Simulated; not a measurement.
# LaCu2Sn2 (P4/nmm): melt, quench and glass, part 3 of 4

What does a liquid and a glass of the formula of LaCu2Sn2 (P4/nmm) look like? Random packing, a short run at 2400 K, a quench and a relaxation.

DFT PBE, scalar-relativistic, plane waves, PAW. The steps go on from the part before.

## 15. The output, continued: the quenched cell relaxed, volume free

Output, continued:

```text
relax step  15: F+E_penalty+E_count = -126200.03933958 eV  Δ(F+E_penalty+E_count) = -1.410e-1 eV  max|allowed force component| = 2.571e-1 eV/Å  Δτ_max = 0.1947 Å  P = -0.157 GPa  Ω = 478.270 Å³  energy of the carried Pulay correction = +6.627e-3 eV  fix = [alpha, beta, gamma, b/a, c/a]  reactions: b/a -3.251, c/a +2.119 GPa; alpha +0.931, beta +0.440, gamma +0.867 GPa/rad  (8 SCF iters, dr2 threshold 2.00e-6 eV, accepted)
relax step  16: F+E_penalty+E_count = -126200.17611082 eV  Δ(F+E_penalty+E_count) = -1.368e-1 eV  max|allowed force component| = 2.356e-1 eV/Å  Δτ_max = 0.1956 Å  P = -0.004 GPa  Ω = 476.723 Å³  energy of the carried Pulay correction = +7.036e-3 eV  fix = [alpha, beta, gamma, b/a, c/a]  reactions: b/a -3.513, c/a +2.564 GPa; alpha +0.818, beta +0.390, gamma +0.951 GPa/rad  (8 SCF iters, dr2 threshold 2.00e-6 eV, accepted)
relax step  17: F+E_penalty+E_count = -126200.32851733 eV  Δ(F+E_penalty+E_count) = -1.524e-1 eV  max|allowed force component| = 2.359e-1 eV/Å  Δτ_max = 0.1959 Å  P = +0.069 GPa  Ω = 476.194 Å³  energy of the carried Pulay correction = +7.177e-3 eV  fix = [alpha, beta, gamma, b/a, c/a]  reactions: b/a -3.733, c/a +3.156 GPa; alpha +0.614, beta +0.297, gamma +0.966 GPa/rad  (8 SCF iters, dr2 threshold 2.00e-6 eV, accepted)
relax step  18: F+E_penalty+E_count = -126200.52878545 eV  Δ(F+E_penalty+E_count) = -2.003e-1 eV  max|allowed force component| = 2.252e-1 eV/Å  Δτ_max = 0.1959 Å  P = +0.160 GPa  Ω = 476.018 Å³  energy of the carried Pulay correction = +7.223e-3 eV  fix = [alpha, beta, gamma, b/a, c/a]  reactions: b/a -3.709, c/a +3.789 GPa; alpha +0.272, beta +0.109, gamma +0.775 GPa/rad  (9 SCF iters, dr2 threshold 2.00e-6 eV, accepted)
relax step  19: F+E_penalty+E_count = -126200.65114483 eV  Δ(F+E_penalty+E_count) = -1.224e-1 eV  max|allowed force component| = 3.186e-1 eV/Å  Δτ_max = 0.1937 Å  P = +0.098 GPa  Ω = 477.381 Å³  energy of the carried Pulay correction = +6.862e-3 eV  fix = [alpha, beta, gamma, b/a, c/a]  reactions: b/a -3.516, c/a +3.818 GPa; alpha +0.011, beta -0.125, gamma +0.464 GPa/rad  (9 SCF iters, dr2 threshold 2.00e-6 eV, accepted)
relax step  20: F+E_penalty+E_count = -126200.65328200 eV  Δ(F+E_penalty+E_count) = -2.137e-3 eV  max|allowed force component| = 4.594e-1 eV/Å  Δτ_max = 0.1949 Å  P = +0.175 GPa  Ω = 477.632 Å³  energy of the carried Pulay correction = +6.796e-3 eV  fix = [alpha, beta, gamma, b/a, c/a]  reactions: b/a -3.548, c/a +3.620 GPa; alpha +0.029, beta -0.074, gamma +0.220 GPa/rad  (9 SCF iters, dr2 threshold 2.00e-6 eV, accepted)
relax step  21: F+E_penalty+E_count = -126200.77037396 eV  Δ(F+E_penalty+E_count) = -1.171e-1 eV  max|allowed force component| = 1.441e-1 eV/Å  Δτ_max = 0.0898 Å  P = -0.036 GPa  Ω = 476.956 Å³  energy of the carried Pulay correction = +6.975e-3 eV  fix = [alpha, beta, gamma, b/a, c/a]  reactions: b/a -3.779, c/a +3.579 GPa; alpha +0.105, beta -0.059, gamma +0.233 GPa/rad  (8 SCF iters, dr2 threshold 2.00e-6 eV, accepted)
relax step  22: F+E_penalty+E_count = -126200.75802529 eV  Δ(F+E_penalty+E_count) = +1.235e-2 eV  max|allowed force component| = 2.646e-1 eV/Å  Δτ_max = 0.2000 Å  P = +0.171 GPa  Ω = 475.469 Å³  energy of the carried Pulay correction = +7.369e-3 eV  fix = [alpha, beta, gamma, b/a, c/a]  (10 SCF iters, dr2 threshold 1.30e-6 eV, rejected (line search))
relax step  23: F+E_penalty+E_count = -126200.80795804 eV  Δ(F+E_penalty+E_count) = -3.758e-2 eV  max|allowed force component| = 5.850e-2 eV/Å  Δτ_max = 0.0966 Å  P = -0.010 GPa  Ω = 477.119 Å³  energy of the carried Pulay correction = +6.931e-3 eV  fix = [alpha, beta, gamma, b/a, c/a]  reactions: b/a -3.843, c/a +3.564 GPa; alpha +0.165, beta +0.004, gamma +0.241 GPa/rad  (11 SCF iters, accepted)
relax step  24: F+E_penalty+E_count = -126200.81495542 eV  Δ(F+E_penalty+E_count) = -6.997e-3 eV  max|allowed force component| = 4.596e-2 eV/Å  Δτ_max = 0.0846 Å  P = -0.002 GPa  Ω = 476.691 Å³  energy of the carried Pulay correction = +7.045e-3 eV  fix = [alpha, beta, gamma, b/a, c/a]  reactions: b/a -3.969, c/a +3.576 GPa; alpha +0.199, beta +0.060, gamma +0.217 GPa/rad  (10 SCF iters, dr2 threshold 2.14e-7 eV, accepted)
Initial wavefunctions: pseudopotential atomic-orbital guess (no wavefunctions were taken with the density)
iter 1 solved again at ethr=9.90e-7 eV; its pass at ethr=3.10e-3 eV (dr2=3.05e-3 eV) is discarded
SCF iter   1: F=—  HF=-126200.808069 eV  |F-HF|=—  |Δ(HF+E_count)|=         —  Δρ=7.12e-5  dr2=3.38e-6  ethr=9.90e-7  ⟨swp⟩=4.0  Hψ=1230  notcnv=0
eigensolver tolerance schedule: the retry pair's looser diagonalisation over-reported the residual by 900.55 of it (diagonalisation noise at 0.40 of the residual, at the tolerance the schedule requests for it); recorded, not acted on — ethr = c·dr2/N_el stays at c = 1.0e-1
preconditioner: auto → Resta (q_TF=auto, 2.537 Å⁻¹)  ε∞=5.6  [insulator: Δε(μ)=0.731 eV  Ē_g=12.232 eV  σ=0.050 eV  W_gap=1.00  n_scr=122 (ndim 8)  ℏωp=26.1 eV  f_vac=0.004  D(μ)=0.00/eV (n_scr^D=0)  ε∞_Penn≈5.6]
SCF iter   2: F=—  HF=-126200.808610 eV  |F-HF|=—  |Δ(HF+E_count)|=   5.41e-4  Δρ=6.71e-5  dr2=1.30e-5  ethr=1.10e-9  ⟨swp⟩=4.0  Hψ=497  notcnv=0
SCF iter   3: F=—  HF=-126200.808611 eV  |F-HF|=—  |Δ(HF+E_count)|=   8.65e-7  Δρ=2.08e-5  dr2=4.23e-7  ethr=1.10e-9  ⟨swp⟩=2.0  Hψ=339  notcnv=0
SCF iter   4: F=—  HF=-126200.808611 eV  |F-HF|=—  |Δ(HF+E_count)|=   1.92e-7  Δρ=5.63e-6  dr2=8.33e-8  ethr=1.37e-10  ⟨swp⟩=3.0  Hψ=340  notcnv=0
SCF iter   5: F=—  HF=-126200.808611 eV  |F-HF|=—  |Δ(HF+E_count)|=   1.90e-8  Δρ=3.68e-6  dr2=3.44e-8  ethr=2.70e-11  ⟨swp⟩=2.0  Hψ=339  notcnv=0
SCF iter   6: F=-126200.808611 eV  HF=-126200.808611 eV  |F-HF|=8.73e-11  |Δ(HF+E_count)|=   5.53e-9  Δρ=1.31e-6  dr2=3.59e-9  ethr=2.34e-12  ⟨swp⟩=5.0  Hψ=920  notcnv=0
SCF 25 converged in 6 iterations: F = -126200.808611 eV  dr2 = 3.59e-9
relax step  25: F+E_penalty+E_count = -126200.80861101 eV  Δ(F+E_penalty+E_count) = +6.344e-3 eV  max|allowed force component| = 4.610e-2 eV/Å  Δτ_max = 0.0000 Å  P = +0.002 GPa  Ω = 476.691 Å³  fix = [alpha, beta, gamma, b/a, c/a]  reactions: b/a -3.970, c/a +3.575 GPa; alpha +0.199, beta +0.061, gamma +0.216 GPa/rad  stress off target by 2.20e-3 GPa on what of the cell is left free  SCF on the basis re-selected at this cell (its energy is not comparable with the rows above)  (6 SCF iters)
basis re-selected at this cell: Δ(F+E_penalty+E_count) = +6.344e-3 eV, ΔP = +0.005 GPa vs the last step (what re-selecting the basis moved, of the pressure what is left beyond the Pulay correction that the steps carried, after the strain that the cell walked since its last selection, with what the two solves' SCF thresholds leave and, on support functions, any second-order correction that the steps lacked; it is no measure of the basis error at this ecutwfc). This SCF's stress stands 2.20e-3 GPa from its target on what of the cell is left free (relax.cell.stress_tol is 3.00e-1 GPa) and its largest allowed force component is 4.61e-2 eV/Å (relax.f_tol is 5.00e-2 eV/Å): within both
SCF converged after 6 iterations
Free energy (F): -126200.808611 eV
Harris-Foulkes:  -126200.808611 eV  (|F-HF|=8.73e-11)
Internal energy: -126200.808611 eV  (E = F + TS)
E sigma→0 (E₀):  -126200.808611 eV
Fermi energy:    11.685454 eV
--- Per-component energies (eV) ---
  E_band       = -4422.987791
  E_kinetic    = 4661.316455
  E_local      = -57532.905421  (includes V_loc(G=0)·N_el)
  E_nonlocal   = 3256.567534
  E_hartree    = 27111.062167
  E_xc         = -4326.347006
  E_vxc        = -2273.500784  (∫ρ·V_xc dr)
  E_paw        = -68084.473409  (= ΣΔE_a)
  E_vpaw       = -6756.582077  (= ΣTr[D̂ρ^β])
  E_aug_tail   = 0.002248  (compensation charges beyond the density's cutoff)
  E_ewald      = -31286.031180
  E_smearing   = -0.000000  (= −TS)
  E_closure    = 0.000000  (closes the sum)
  Σ components = -126200.808611   (vs F -126200.808611, Δ=0.00e0)
--- Forces (eV/Å), atoms counted from 1 ---
  atom   1  Cu     0.01187665    -0.01533108    -0.00562151
  atom   2  Cu     0.01347991     0.00352170    -0.02014865
  atom   3  Cu     0.00491345     0.03185109     0.01092920
  atom   4  Cu    -0.02372538     0.02126517     0.01389929
  atom   5  Cu     0.00683789    -0.01629878    -0.00621877
  atom   6  Cu    -0.00282714     0.00820334    -0.02711606
  atom   7  Cu     0.00514288    -0.00561950     0.00351524
  atom   8  Cu     0.01076782    -0.04101169     0.01489083
  atom   9  La    -0.00265589    -0.00681282     0.02658459
  atom  10  La     0.04345075     0.01948751    -0.00593289
  atom  11  La    -0.03026017    -0.04426171     0.02998342
  atom  12  La     0.00809709     0.02429316     0.03150924
  atom  13  Sn    -0.02782341     0.00537227     0.02450380
  atom  14  Sn     0.01483616    -0.01050603     0.02131033
  atom  15  Sn    -0.00091801    -0.00547050    -0.02765474
  atom  16  Sn    -0.01360850    -0.00074362    -0.00719230
  atom  17  Sn     0.00083610     0.01060932    -0.00679975
  atom  18  Sn    -0.00660817     0.01313417     0.00672818
  atom  19  Sn     0.00034852    -0.01548672    -0.04609512
  atom  20  Sn    -0.01215547     0.02381052    -0.03107177
  max |Σ_I F_I| component: 5.79e-6 eV/Å
--- Stress (GPa, compression-positive) ---
        0.397165      -0.216391      -0.060895
       -0.216391      -3.967901      -0.199395
       -0.060895      -0.199395       3.577341
  P = ⅓ Tr σ = 0.0022 GPa (0.022 kbar)
--- Band table (eV) ---
  k-point 0: bands = ["-101.4704", "-101.4521", "-101.3200", "-101.2436", "-101.1723", "-101.1660", "-101.0471", "-100.9009", "-58.8972", "-58.8812", "-58.8668", "-58.8241", "-58.7870", "-58.7709", "-58.7596", "-58.6984", "-58.6566", "-58.6384", "-58.6337", "-58.6142", "-58.5838", "-58.5645", "-58.5464", "-58.5313", "-58.4975", "-58.4927", "-58.4800", "-58.4150", "-58.3667", "-58.3363", "-58.2793", "-58.2202", "-21.5028", "-21.4599", "-21.3644", "-21.2132", "-10.2224", "-10.1887", "-10.1685", "-10.1629", "-10.1535", "-10.0457", "-10.0276", "-9.9871", "-9.9627", "-9.9478", "-9.8469", "-9.8106", "-9.8043", "-9.8013", "-9.7667", "-9.7559", "-9.7453", "-9.7354", "-9.7240", "-9.6998", "-9.6964", "-9.6936", "-9.6835", "-9.6329", "-9.6239", "-9.6031", "-9.5836", "-9.5750", "-9.5728", "-9.5557", "-9.5268", "-9.5175", "-9.4969", "-9.4927", "-9.4390", "-9.3035", "-9.2925", "-9.2535", "-9.1902", "-9.1778", "-5.5837", "-5.4543", "-5.3326", "-5.2711", "-5.2293", "-5.1487", "-5.1042", "-5.0399", "-5.0092", "-4.9559", "-4.9165", "-4.8292", "1.8305", "3.2726", "3.4154", "3.6693", "4.1008", "4.5516", "4.7609", "5.4871", "6.4084", "6.8014", "7.0657", "7.3601", "7.6619", "7.7866", "7.8199", "7.8808", "7.9293", "7.9715", "8.0049", "8.0095", "8.0703", "8.1448", "8.1718", "8.1919", "8.2035", "8.2522", "8.2629", "8.2942", "8.3363", "8.3691", "8.3794", "8.4082", "8.4318", "8.4518", "8.5137", "8.5657", "8.5777", "8.6679", "8.7320", "8.7755", "8.7862", "8.7923", "8.8452", "8.9202", "8.9515", "8.9720", "9.0438", "9.0731", "9.0992", "9.1471", "9.1853", "9.2351", "9.3338", "9.3794", "9.5360", "9.6248", "9.8004", "9.8766", "10.0713", "10.1371", "10.3759", "10.6194", "10.8025", "10.9022", "11.0840", "11.3199", "12.0510", "12.1327", "12.1976", "12.3900", "12.5496", "12.6250", "12.6924", "12.8328", "12.8480", "12.8747", "12.9308", "13.0056", "13.0172", "13.0626", "13.0763", "13.0966", "13.1227", "13.1535", "13.1640", "13.1932", "13.2394", "13.2482", "13.2824", "13.2961", "13.3207", "13.3508", "13.3758", "13.4146", "13.4337", "13.4421", "13.4519"]
--- Relaxed structure (24 steps of the walk, 23 accepted, 1 SCFs on fresh bases) ---
  F+E_penalty+E_count = -126200.80861101 eV   max|allowed force component| = 4.610e-2 eV/Å   (the final SCF, on the basis selected at the relaxed cell)
  cell:  # Å, volume = 476.6915 Å³
    - [7.811704419313835, -1.618551803684717e-111, -2.6085777046001797e-111]
    - [-1.618551803684717e-111, 7.811704419313835, -5.69281836076078e-112]
    - [-2.6085777046001797e-111, -5.69281836076078e-112, 7.811704419313835]
  atoms:
    - { symbol: Cu, position: [0.7378212490914741, 0.04111759730053694, 0.8174121035891794] }
    - { symbol: Cu, position: [0.16729022834696997, 0.9970724611359103, 0.39216574380657415] }
    - { symbol: Cu, position: [0.35199792483148934, 0.8076675387367432, 0.19936687403573675] }
    - { symbol: Cu, position: [0.6595976867834022, 0.26591931377496314, 0.06759623578056555] }
    - { symbol: Cu, position: [0.3597084808185822, 0.36261021589766007, 0.11789523502807123] }
    - { symbol: Cu, position: [0.6404261160067476, -0.06710923805801962, 0.1388011772550562] }
    - { symbol: Cu, position: [0.23160909881572858, 0.788394731733033, 0.8990782726928592] }
    - { symbol: Cu, position: [0.555732293942806, 0.2946237955055676, 0.7156434818998103] }
    - { symbol: La, position: [0.17391876461955189, 0.45141898021492327, 0.7451911195035239] }
    - { symbol: La, position: [0.46659137179724275, 0.8325768789577469, 0.5746708555161356] }
    - { symbol: La, position: [0.8063371751835349, 0.16407375550640393, 0.43140350504357805] }
    - { symbol: La, position: [0.7584691893442767, 0.592799618236733, 0.3069363313945806] }
    - { symbol: Sn, position: [0.008619473168360134, 0.8762605326705059, 0.6721326900516963] }
    - { symbol: Sn, position: [0.1725503553599236, 0.5557046985613587, 0.3537327522690452] }
    - { symbol: Sn, position: [0.5275059121233067, 0.6204818229648457, 0.965204975147722] }
    - { symbol: Sn, position: [0.9846893560759474, 0.9267610815660272, 0.10235947759231809] }
    - { symbol: Sn, position: [0.38511008122252477, 0.2558474264795337, 0.4416695301038948] }
    - { symbol: Sn, position: [1.0025681557602093, 0.31556171850524195, 0.079081871388489] }
    - { symbol: Sn, position: [0.396855653431465, 0.07345123308551617, -0.0801553702716728] }
    - { symbol: Sn, position: [0.7763150252764555, 0.5482699571247682, 0.701107195872836] }
```

Run time: 48 s. Hardware: 8 threads of Arm Neoverse V2, shared host; peak memory 0.72 GiB.

Relaxation path:

```tsv
step	energy from step 1 (eV/cell)	largest force component (eV/Å)	pressure (GPa)	volume (Å³)
1	0.0000	1.4206	-0.10	504.03
2	-0.8277	0.5467	-0.30	499.54
3	-1.1929	0.3555	0.00	490.12
4	-1.4719	0.3062	0.04	484.62
5	-1.6521	0.2204	0.23	481.06
6	-1.7859	0.1746	0.08	482.06
7	-1.8740	0.2067	0.05	481.99
8	-1.9565	0.2465	-0.06	483.16
9	-2.0419	0.3601	0.13	481.11
10	-2.1657	0.3440	-0.08	481.07
11	-2.3759	0.3675	0.19	477.82
12	-2.5581	0.1556	0.04	477.61
13	-2.6447	0.2967	0.18	476.81
14	-2.6963	0.3258	-0.15	478.60
15	-2.8373	0.2571	-0.16	478.27
16	-2.9741	0.2356	0.00	476.72
17	-3.1265	0.2359	0.07	476.19
18	-3.3267	0.2252	0.16	476.02
19	-3.4491	0.3186	0.10	477.38
20	-3.4512	0.4594	0.17	477.63
21	-3.5683	0.1441	-0.04	476.96
22x	-3.5560	0.2646	0.17	475.47
23	-3.6059	0.0585	-0.01	477.12
24	-3.6129	0.0460	0.00	476.69
25	-3.6066	0.0461	0.00	476.69
```

Step 1 is the start. Step 25 repeats the geometry before on a plane-wave basis chosen anew for that cell, so the energy can jump there without any move; the table keeps such jumps. 1 step was tried and not accepted (marked x).

| input's cell | before | after | change |
| --- | --- | --- | --- |
| a (Å) | 7.958 | 7.812 | -1.8 % |
| b (Å) | 7.958 | 7.812 | -1.8 % |
| c (Å) | 7.958 | 7.812 | -1.8 % |
| volume (Å³/atom) | 25.20 | 23.83 | -5.4 % |

Largest move: Sn14, 1.62 Å, apart from the change of the cell.

[end of part 3 of 4]
